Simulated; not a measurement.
# SiC: a line through an energy map

One line of a two-coordinate grid on SiC (F-43m, No. 216; 4 atoms in the cell): amplitude of mode 4 (365 cm⁻¹) is varied, at amplitude of mode 12 (830 cm⁻¹) = −0.099 Å.

The COD entry's cell or inner coordinates are ideal or old and differ from later refinements, so a difference from it is no clean test against experiment.

Computed with an electronic-structure code (DFT LDA, scalar-relativistic, plane waves, PAW, unless a step's input says otherwise).

4 further runs of the same task are left out: 4 set aside as unsound or not needed.

## Step 1: Starting point

It takes space group F-43m (No. 216, cubic). Conventional cell: a = 4.329 Å, b = 4.329 Å, c = 4.329 Å, α = 90.00°, β = 90.00°, γ = 90.00°. Si (site symmetry -43m) is surrounded by 4 C at 1.87 Å. C (site symmetry -43m) has 4 Si at 1.87 Å as nearest neighbours.

Structure file:

```cif
data_structure
_symmetry_space_group_name_H-M 'F-43m'
_symmetry_Int_Tables_number 216
_cell_length_a 4.3288
_cell_length_b 4.3288
_cell_length_c 4.3288
_cell_angle_alpha 90.000
_cell_angle_beta 90.000
_cell_angle_gamma 90.000
_cell_volume 81.12
loop_
_atom_site_label
_atom_site_type_symbol
_atom_site_symmetry_multiplicity
_atom_site_Wyckoff_symbol
_atom_site_fract_x
_atom_site_fract_y
_atom_site_fract_z
_atom_site_occupancy
Si1 Si 4 a 0.00000 0.00000 0.00000 1
C1 C 4 c 0.25000 0.25000 0.25000 1
```

It is the result of an earlier relaxation at this level (volume 10.14 Å³/atom; gap on the mesh: 1.30 eV).

## Step 2: What is varied

The energy is mapped over two normal modes frozen in (zone-centre modes of the cell shown, which folds in the wave vector (0, 1/2, 1/2) of the primitive cell).

The axes are (1) amplitude of mode 4 (365 cm⁻¹), largest displacement: 11 values from −0.060 Å; (2) amplitude of mode 12 (830 cm⁻¹), largest displacement: 11 values from −0.099 Å.

Nothing else is relaxed (the cell and all other modes fixed). Energies count from the relaxed high-symmetry cell. Points are written as (first, second).

The modes come from a phonon run on the reference cell, made beforehand.

Displacement patterns for an amplitude of 1 (Å):

```
atom     x1      y1      z1      x2     y2     z2
 Si1  0.000   0.000   1.000   0.000  0.000  0.000
 Si2  0.000   0.000  -1.000   0.000  0.000  0.000
  C3  0.000   0.677   0.000   1.000  0.000  0.000
  C4  0.000  -0.677   0.000  -1.000  0.000  0.000
```

## Step 3: Point (−0.060 Å, −0.099 Å)

Contents of input.yaml:

```yaml
crystal:
  lattice:
    - [0.0, -2.1644105396, -2.1644105396]
    - [0.0, 2.1644105396, -2.1644105396]
    - [4.3288210792, 0.0, 0.0]
  atoms:
    - { symbol: Si, position: [0.5138605867, 0.5138605867, 0.5] }
    - { symbol: Si, position: [-0.0138605867, -0.0138605867, 0.0] }
    - { symbol: C, position: [0.0093834953, 0.4906165047, 0.2271300319] }
    - { symbol: C, position: [0.4906165047, 0.0093834953, 0.7728699681] }
basis:
  ecutwfc: 520.0
kpoints:
  mp_grid: { grid: [10, 10, 6] }
hamiltonian:
  xc: lda
  pseudopotentials: { kind: paw, paw: { folder: soft_1 } }
scf:
  occupations: { method: gaussian, width: 0.05 }
output:
  forces: true
  stress: true
  eigenvalues: true
```

Launch:

```bash
$ dft run input.yaml --threads 1 --pin off --max-ram 2048MiB --backend cpu --events-out ev --progress --plain --runs-dir out
```

The log of the run, cut to the lines that bear on the results:

```text
Warning: <dir> the record states the generating functional pbe (its physics header spells it `PBE`), which answers neither for hamiltonian.xc's functional nor for the lda family's — results may be inconsistent (PPs are generated against a specific XC)
[...]
Warning: RAYON_NUM_THREADS=1 ignored (pool sized by the plan → 1); use --threads N
[...]
Pseudopotentials: kind: paw
Pseudopotential: Si, paw, valence charge 4, recommended cutoff 420 eV (normal), <dir>
Pseudopotential: C, paw, valence charge 4, recommended cutoff 420 eV (normal), <dir>
Functional definition: SPW92
[...]
Crystal: 4 atoms, lattice volume = 40.558 Å³
Basis set: ecut = 520 eV, 1061 PW (Γ)
Bands: 12, of which v1, the nominal top of the filled ones, is band 8 counted from 1 (7 counted from 0)
Symmetry: 2 space group operations
Space group: C2 (ITA 5), of the structure as read, at distance tolerance 3.4e-5 Å
k-points: 172 of 600 (time reversal used)
[...]
SCF iter   1: F=—  HF=-1707.312407 eV  |F-HF|=—  |Δ(HF+E_count)|=         —  Δρ=1.42e-1  dr2=1.01e1  ethr=3.10e-3  ⟨swp⟩=6.1  Hψ=14969  notcnv=0
[...]
SCF iter   8: F=-1704.060753 eV  HF=-1704.060753 eV  |F-HF|=1.50e-9  |Δ(HF+E_count)|=   1.73e-8  Δρ=3.72e-6  dr2=2.79e-9  ethr=2.71e-10  ⟨swp⟩=2.8  Hψ=7981  notcnv=0
[...]
SCF converged after 8 iterations
Free energy (F): -1704.060753 eV
[...]
E sigma→0 (E₀):  -1704.060753 eV
Fermi energy:    10.173902 eV
[...]
--- Forces (eV/Å), atoms counted from 1 ---
  atom   1  Si     0.00000000     0.00000000     0.79071241
  atom   2  Si     0.00000000     0.00000000    -0.84413119
  atom   3  C      2.97510154     0.20907675     0.02670882
  atom   4  C     -2.97510154    -0.20907675     0.02670882
[...]
--- Stress (GPa, compression-positive) ---
       -0.359296      -0.932835       0.000000
       -0.932835       3.037668       0.000000
        0.000000       0.000000       2.828837
  P = ⅓ Tr σ = 1.8357 GPa (18.357 kbar)
--- Band table (eV; the first three rows and the last of 172) ---
  k-point 0: bands = ["-6.0015", "-0.7496", "1.6283", "6.2034", "6.2170", "9.2038", "9.5538", "9.5867", "11.1112", "13.7562", "15.7572", "16.7809"]
[...]
```

It took 4.4 s on 1 thread of AMD EPYC 9R45 (Zen 5), shared host; peak memory 0.46 GiB.

On the map this point reads 355 meV.

## Step 4: The run at (−0.048 Å, −0.099 Å)

Contents of input.yaml:

```yaml
crystal:
  lattice:
    - [0.0, -2.1644105396, -2.1644105396]
    - [0.0, 2.1644105396, -2.1644105396]
    - [4.3288210792, 0.0, 0.0]
  atoms:
    - { symbol: Si, position: [0.5110884694, 0.5110884694, 0.5] }
    - { symbol: Si, position: [-0.0110884694, -0.0110884694, 0.0] }
    - { symbol: C, position: [0.0075067962, 0.4924932038, 0.2271300319] }
    - { symbol: C, position: [0.4924932038, 0.0075067962, 0.7728699681] }
basis:
  ecutwfc: 520.0
kpoints:
  mp_grid: { grid: [10, 10, 6] }
hamiltonian:
  xc: lda
  pseudopotentials: { kind: paw, paw: { folder: soft_1 } }
scf:
  occupations: { method: gaussian, width: 0.05 }
output:
  forces: true
  stress: true
  eigenvalues: true
```

Launch:

```bash
$ dft run input.yaml --threads 1 --pin off --max-ram 2048MiB --backend cpu --events-out ev --progress --plain --runs-dir out
```

The log of the run, cut to the lines that bear on the results:

```text
[...]
SCF converged after 8 iterations
Free energy (F): -1704.081477 eV
[...]
E sigma→0 (E₀):  -1704.081477 eV
Fermi energy:    10.171978 eV
[...]
--- Forces (eV/Å), atoms counted from 1 ---
  atom   1  Si     0.00000000     0.00000000     0.63333405
  atom   2  Si     0.00000000     0.00000000    -0.67627455
  atom   3  C      2.98075857     0.16703234     0.02146942
  atom   4  C     -2.98075857    -0.16703234     0.02146942
[...]
--- Stress (GPa, compression-positive) ---
       -0.416736      -0.748571       0.000000
       -0.748571       3.092311       0.000000
        0.000000       0.000000       2.958819
  P = ⅓ Tr σ = 1.8781 GPa (18.781 kbar)
--- Band table (eV; the first three rows and the last of 172) ---
  k-point 0: bands = ["-6.0014", "-0.7490", "1.6263", "6.2006", "6.2093", "9.2122", "9.5540", "9.5756", "11.1128", "13.7557", "15.7855", "16.7732"]
[...]
```

Wall time 4.4 s (1 thread of AMD EPYC 9R45 (Zen 5), shared host); peak memory 0.46 GiB.

Energy on the map's scale: 334 meV.

## Step 5: Point (−0.036 Å, −0.099 Å)

Contents of input.yaml:

```yaml
crystal:
  lattice:
    - [0.0, -2.1644105396, -2.1644105396]
    - [0.0, 2.1644105396, -2.1644105396]
    - [4.3288210792, 0.0, 0.0]
  atoms:
    - { symbol: Si, position: [0.508316352, 0.508316352, 0.5] }
    - { symbol: Si, position: [-0.008316352, -0.008316352, 0.0] }
    - { symbol: C, position: [0.0056300972, 0.4943699028, 0.2271300319] }
    - { symbol: C, position: [0.4943699028, 0.0056300972, 0.7728699681] }
basis:
  ecutwfc: 520.0
kpoints:
  mp_grid: { grid: [10, 10, 6] }
hamiltonian:
  xc: lda
  pseudopotentials: { kind: paw, paw: { folder: soft_1 } }
scf:
  occupations: { method: gaussian, width: 0.05 }
output:
  forces: true
  stress: true
  eigenvalues: true
```

Launch:

```bash
$ dft run input.yaml --threads 1 --pin off --max-ram 2048MiB --backend cpu --events-out ev --progress --plain --runs-dir out
```

The log of the run, cut to the lines that bear on the results:

```text
[...]
SCF converged after 8 iterations
Free energy (F): -1704.097608 eV
[...]
E sigma→0 (E₀):  -1704.097608 eV
Fermi energy:    10.170298 eV
[...]
--- Forces (eV/Å), atoms counted from 1 ---
  atom   1  Si     0.00000000     0.00000000     0.47544750
  atom   2  Si     0.00000000     0.00000000    -0.50777463
  atom   3  C      2.98515596     0.12513163     0.01616254
  atom   4  C     -2.98515596    -0.12513163     0.01616254
[...]
--- Stress (GPa, compression-positive) ---
       -0.461222      -0.562778       0.000000
       -0.562778       3.135030       0.000000
        0.000000       0.000000       3.060008
  P = ⅓ Tr σ = 1.9113 GPa (19.113 kbar)
--- Band table (eV; the first three rows and the last of 172) ---
  k-point 0: bands = ["-6.0014", "-0.7486", "1.6248", "6.1984", "6.2033", "9.2191", "9.5542", "9.5666", "11.1140", "13.7553", "15.8080", "16.7671"]
[...]
```

Wall time 4.4 s (1 thread of AMD EPYC 9R45 (Zen 5), shared host); peak memory 0.46 GiB.

That is 318 meV from the zero.

## Step 6: Grid point (−0.024 Å, −0.099 Å)

Contents of input.yaml:

```yaml
crystal:
  lattice:
    - [0.0, -2.1644105396, -2.1644105396]
    - [0.0, 2.1644105396, -2.1644105396]
    - [4.3288210792, 0.0, 0.0]
  atoms:
    - { symbol: Si, position: [0.5055442347, 0.5055442347, 0.5] }
    - { symbol: Si, position: [-0.0055442347, -0.0055442347, 0.0] }
    - { symbol: C, position: [0.0037533981, 0.4962466019, 0.2271300319] }
    - { symbol: C, position: [0.4962466019, 0.0037533981, 0.7728699681] }
basis:
  ecutwfc: 520.0
kpoints:
  mp_grid: { grid: [10, 10, 6] }
hamiltonian:
  xc: lda
  pseudopotentials: { kind: paw, paw: { folder: soft_1 } }
scf:
  occupations: { method: gaussian, width: 0.05 }
output:
  forces: true
  stress: true
  eigenvalues: true
```

Launch:

```bash
$ dft run input.yaml --threads 1 --pin off --max-ram 2048MiB --backend cpu --events-out ev --progress --plain --runs-dir out
```

The log of the run, cut to the lines that bear on the results:

```text
Warning: <dir> the record states the generating functional pbe (its physics header spells it `PBE`), which answers neither for hamiltonian.xc's functional nor for the lda family's — results may be inconsistent (PPs are generated against a specific XC)
[...]
Warning: RAYON_NUM_THREADS=1 ignored (pool sized by the plan → 1); use --threads N
[...]
[... 4 set-up lines as earlier in the session ...]
[...]
Crystal: 4 atoms, lattice volume = 40.558 Å³
Basis set: ecut = 520 eV, 1061 PW (Γ)
Bands: 12, of which v1, the nominal top of the filled ones, is band 8 counted from 1 (7 counted from 0)
[... 2 set-up lines as earlier in the session ...]
k-points: 172 of 600 (time reversal used)
[...]
SCF iter   1: F=—  HF=-1707.376006 eV  |F-HF|=—  |Δ(HF+E_count)|=         —  Δρ=1.43e-1  dr2=1.02e1  ethr=3.10e-3  ⟨swp⟩=6.1  Hψ=14859  notcnv=0
[...]
SCF iter   8: F=-1704.109138 eV  HF=-1704.109138 eV  |F-HF|=8.79e-10  |Δ(HF+E_count)|=   3.63e-9  Δρ=2.88e-6  dr2=1.77e-9  ethr=1.83e-10  ⟨swp⟩=2.7  Hψ=7839  notcnv=0
[...]
SCF converged after 8 iterations
Free energy (F): -1704.109138 eV
[...]
E sigma→0 (E₀):  -1704.109138 eV
Fermi energy:    10.169045 eV
[...]
--- Forces (eV/Å), atoms counted from 1 ---
  atom   1  Si     0.00000000     0.00000000     0.31718119
  atom   2  Si     0.00000000     0.00000000    -0.33879293
  atom   3  C      2.98829401     0.08333982     0.01080457
  atom   4  C     -2.98829401    -0.08333982     0.01080457
[...]
--- Stress (GPa, compression-positive) ---
       -0.492891      -0.375833       0.000000
       -0.375833       3.165664       0.000000
        0.000000       0.000000       3.132338
  P = ⅓ Tr σ = 1.9350 GPa (19.350 kbar)
--- Band table (eV; the first three rows and the last of 172) ---
  k-point 0: bands = ["-6.0013", "-0.7483", "1.6237", "6.1968", "6.1990", "9.2242", "9.5544", "9.5599", "11.1149", "13.7550", "15.8243", "16.7628"]
[...]
```

It took 4.3 s on 1 thread of AMD EPYC 9R45 (Zen 5), shared host; peak memory 0.46 GiB.

Energy on the map's scale: 306 meV.

[end of part 1 of 2]
